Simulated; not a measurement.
# Cs2KYF6: a trial structure relaxed, part 2 of 2

Where does Cs2KYF6 go from the start given, structure reported for this formula (Fm-3m, No. 225)?

DFT PBE, scalar-relativistic, plane waves, PAW.

## (4) Relaxing cell and atoms

File input.yaml:

```yaml
crystal:
  lattice:
    - [0.0, 4.7897575325, 4.7897575325]
    - [4.7897575325, 0.0, 4.7897575325]
    - [4.7897575325, 4.7897575325, 0.0]
  atoms:
    - { symbol: K, position: [0.5, 0.5, 0.5] }
    - { symbol: Cs, position: [0.25, 0.25, 0.25] }
    - { symbol: Cs, position: [0.75, 0.75, 0.75] }
    - { symbol: "Y", position: [0.0, 0.0, 0.0] }
    - { symbol: F, position: [0.7720978321, 0.2279021679, 0.2279021679] }
    - { symbol: F, position: [0.2279021679, 0.7720978321, 0.2279021679] }
    - { symbol: F, position: [0.2279021679, 0.7720978321, 0.7720978321] }
    - { symbol: F, position: [0.7720978321, 0.2279021679, 0.7720978321] }
    - { symbol: F, position: [0.2279021679, 0.2279021679, 0.7720978321] }
    - { symbol: F, position: [0.7720978321, 0.7720978321, 0.2279021679] }
basis:
  ecutwfc: 420
kpoints:
  mp_grid: { grid: [4, 4, 4] }
hamiltonian:
  xc: pbe
scf:
  occupations: { method: gaussian, width: 0.02 }
output:
  forces: true
  stress: true
  eigenvalues: true
relax:
  adjacent_minimum: "off"
  f_tol: 0.01
  max_steps: 80
  cell: { stress_tol: 0.05 }
```

Run with:

```sh
$ dft run input.yaml --threads 1 --pin off --max-ram 2560MiB --backend cpu --events-out ev --progress --plain --runs-dir out
```

Standard output (excerpt; [...] marks lines left out):

```text
Warning: RAYON_NUM_THREADS=1 ignored (pool sized by the plan → 1); use --threads N
[...]
Pseudopotentials: kind: paw
Pseudopotential: K, paw, valence charge 9, recommended cutoff 420 eV (normal), K.paw
Pseudopotential: Cs, paw, valence charge 9, recommended cutoff 420 eV (normal), Cs.paw
Pseudopotential: Y, paw, valence charge 11, recommended cutoff 420 eV (normal), Y.paw
Pseudopotential: F, paw, valence charge 7, recommended cutoff 420 eV (normal), F.paw
Functional definition: PBE
[...]
Crystal: 10 atoms, lattice volume = 219.771 Å³
Basis set: ecut = 420 eV, 4285 PW (Γ), exchange–correlation on 96×96×96 points (8 copies of the dense FFT grid, shifted against one another)
Bands: 50, of which v1, the nominal top of the filled ones, is band 40 counted from 1 (39 counted from 0)
Symmetry: 48 space group operations
Space group: Fm-3m (ITA 225), of the structure as read, at distance tolerance 6.0e-5 Å
[...]
  cell:  # Å, volume = 221.1365 Å³
    - [-1.019074406579118e-34, 4.79965636083993, 4.79965636083993]
    - [4.79965636083993, -5.573063160979552e-35, 4.79965636083993]
    - [4.79965636083993, 4.79965636083993, -5.573063160979552e-35]
  atoms:
    - { symbol: K, position: [0.5, 0.5, 0.5] }
    - { symbol: Cs, position: [0.25, 0.25, 0.25] }
    - { symbol: Cs, position: [0.75, 0.75, 0.75] }
    - { symbol: Y, position: [4.979886274583789e-20, -3.1690185383714936e-20, -1.3581508021592168e-20] }
    - { symbol: F, position: [0.7724535140834676, 0.22754648591653237, 0.22754648591653237] }
    - { symbol: F, position: [0.22754648591653237, 0.7724535140834676, 0.22754648591653237] }
    - { symbol: F, position: [0.22754648591653237, 0.7724535140834676, 0.7724535140834676] }
    - { symbol: F, position: [0.7724535140834676, 0.22754648591653237, 0.7724535140834676] }
    - { symbol: F, position: [0.22754648591653237, 0.22754648591653237, 0.7724535140834676] }
    - { symbol: F, position: [0.7724535140834676, 0.7724535140834676, 0.22754648591653237] }
```

Run time: 19 s. Hardware: 1 thread of Arm Neoverse V1, shared host; peak memory 0.51 GiB.

Step by step:

```
step  energy from step 1 (eV/cell)  largest force component (eV/Å)  pressure (GPa)  volume (Å³)
   1                        0.0000                          0.0012            0.17       219.77
   2                        0.0021                          0.0063           -0.01       221.14
   3                       -0.0018                          0.0065            0.02       221.14
```

Step 1 is the start. Step 3 repeats the geometry before it on a plane-wave basis chosen anew for that cell, so its energy need not be comparable with the rows above. The walk judges its steps with a correction for the finite basis (Pulay term) that this column leaves out, so accepted steps can climb here and lower ones be refused.

Lengths and angles in the start's conventional setting:

|  | before | after | change |
| --- | --- | --- | --- |
| a (Å) | 9.580 | 9.599 | +0.2 % |
| b (Å) | 9.580 | 9.599 | +0.2 % |
| c (Å) | 9.580 | 9.599 | +0.2 % |
| volume (Å³/atom) | 21.98 | 22.11 | +0.6 % |
| shortest distance (Å) | 2.183 | 2.184 | +0.1 % |
| space group (0.01 Å) | Fm-3m | Fm-3m | same |

Forces and stress were held to the start's 48 operations: a distortion of lower symmetry was not tested.

## (5) Changing settings: hubbard.sites [{species: Y, l: d, u_eff: 1.0}], hubbard.double_counting fll, occupations.method methfessel_paxton, occupations.width 0.01

File input.yaml:

```yaml
crystal:
  lattice:
    - [0.0, 4.7996563608, 4.7996563608]
    - [4.7996563608, 0.0, 4.7996563608]
    - [4.7996563608, 4.7996563608, 0.0]
  atoms:
    - { symbol: K, position: [0.5, 0.5, 0.5] }
    - { symbol: Cs, position: [0.25, 0.25, 0.25] }
    - { symbol: Cs, position: [0.75, 0.75, 0.75] }
    - { symbol: "Y", position: [0.0, 0.0, 0.0] }
    - { symbol: F, position: [0.7724535141, 0.2275464859, 0.2275464859] }
    - { symbol: F, position: [0.2275464859, 0.7724535141, 0.2275464859] }
    - { symbol: F, position: [0.2275464859, 0.7724535141, 0.7724535141] }
    - { symbol: F, position: [0.7724535141, 0.2275464859, 0.7724535141] }
    - { symbol: F, position: [0.2275464859, 0.2275464859, 0.7724535141] }
    - { symbol: F, position: [0.7724535141, 0.7724535141, 0.2275464859] }
basis:
  ecutwfc: 420
kpoints:
  mp_grid: { grid: [4, 4, 4] }
hamiltonian:
  xc: pbe
  hubbard: { sites: [{ species: "Y", l: d, u_eff: 1.0 }], double_counting: fll }
scf:
  occupations: { method: methfessel_paxton, width: 0.01 }
output:
  forces: true
  eigenvalues: true
  stress: true
```

Run with:

```sh
$ dft run input.yaml --threads 1 --pin off --max-ram 2560MiB --backend cpu --events-out ev --progress --plain --runs-dir out
```

Standard output (excerpt; [...] marks lines left out):

```text
Warning: RAYON_NUM_THREADS=1 ignored (pool sized by the plan → 1); use --threads N
K: projections on atomic orbitals take those of the free atom [Ne] 3s2 3p6 4s1, of charge +0.00 (hamiltonian.pseudopotentials.projection_atoms); the dataset's partial waves leave at most 2.3e-7 of an orbital's norm unspanned inside its sphere
Cs: projections on atomic orbitals take those of the free atom [Kr 4d10] 5s2 5p6 6s1, of charge +0.00 (hamiltonian.pseudopotentials.projection_atoms); the dataset's partial waves leave at most 8.5e-6 of an orbital's norm unspanned inside its sphere
Y: projections on atomic orbitals take those of the free atom [Ar 3d10] 4s2 4p6 4d1 5s2, of charge +0.00 (hamiltonian.pseudopotentials.projection_atoms); the dataset's partial waves leave at most 3.7e-6 of an orbital's norm unspanned inside its sphere
[...]
Step filling:    the computed levels leave a gap of 6.4672 eV = 646.7 smearing widths at the electron count; against every level under it full and every level over it empty, smearing changes F+E_penalty+E_count by +0.00e0 meV and its σ→0 estimate by +0.00e0 meV
[...]
--- Forces (eV/Å), atoms counted from 1 ---
  atom   1  K      0.00000000    -0.00000000    -0.00000000
  atom   2  Cs    -0.00000000    -0.00000000     0.00000000
  atom   3  Cs    -0.00000000    -0.00000000     0.00000000
  atom   4  Y     -0.00000000     0.00000000     0.00000000
  atom   5  F      0.07458749    -0.00000000     0.00000000
  atom   6  F     -0.00000000     0.07458749     0.00000000
  atom   7  F     -0.07458749     0.00000000     0.00000000
  atom   8  F     -0.00000000    -0.07458749     0.00000000
[...]
--- Stress (GPa, compression-positive) ---
        0.279681      -0.000000      -0.000000
       -0.000000       0.279681      -0.000000
        0.000000       0.000000       0.279681
  P = ⅓ Tr σ = 0.2797 GPa (2.797 kbar)
--- Band table (eV; the first three rows and the last of 8) ---
[...]
Occupation matrices written to <dir>
```

Run time: 10 s. Hardware: 1 thread of Arm Neoverse V1, shared host; peak memory 0.55 GiB.

```
    run     ending                                               energy change  pressure (GPa)  gap (eV)  force (eV/Å)  cycles  time
 step 4  converged                                                           0             0.0      6.49          0.01       -  19 s
variant  converged  +60.6 meV/atom (σ→0) (U changed: no physical gain or loss)             0.3      6.47          0.07       9  10 s
```

Changing the Hubbard U and smearing moves the energy by +60.6 meV/atom (σ→0 values), and the gap on the mesh goes from 6.49 to 6.47 eV and the largest force goes from 0.01 to 0.07 eV/Å. The U term adds an energy of its own, so the shift says nothing about which run is better.

## (6) Results

What follows sums up all 2 parts. Changes of volume or cell count from the first structure of part 1.

Formation energies count from the elements, computed with the same settings in runs not shown here.

```
                          quantity                                                                      value
               cell (conventional)  a = 9.599 Å, b = 9.599 Å, c = 9.599 Å, α = 90.00°, β = 90.00°, γ = 90.00°
                       space group                                                            Fm-3m (No. 225)
                            volume                                                              22.11 Å³/atom
                   gap on the mesh                                                                    6.49 eV
formation energy from the elements                                                             -3.341 eV/atom
```

What this shows: The space group stayed Fm-3m, and from the first guess the volume went from 21.06 to 22.11 Å³/atom. With -3.34 eV/atom it lies under the elements, which doesn't yet make it stable against other compounds of them.
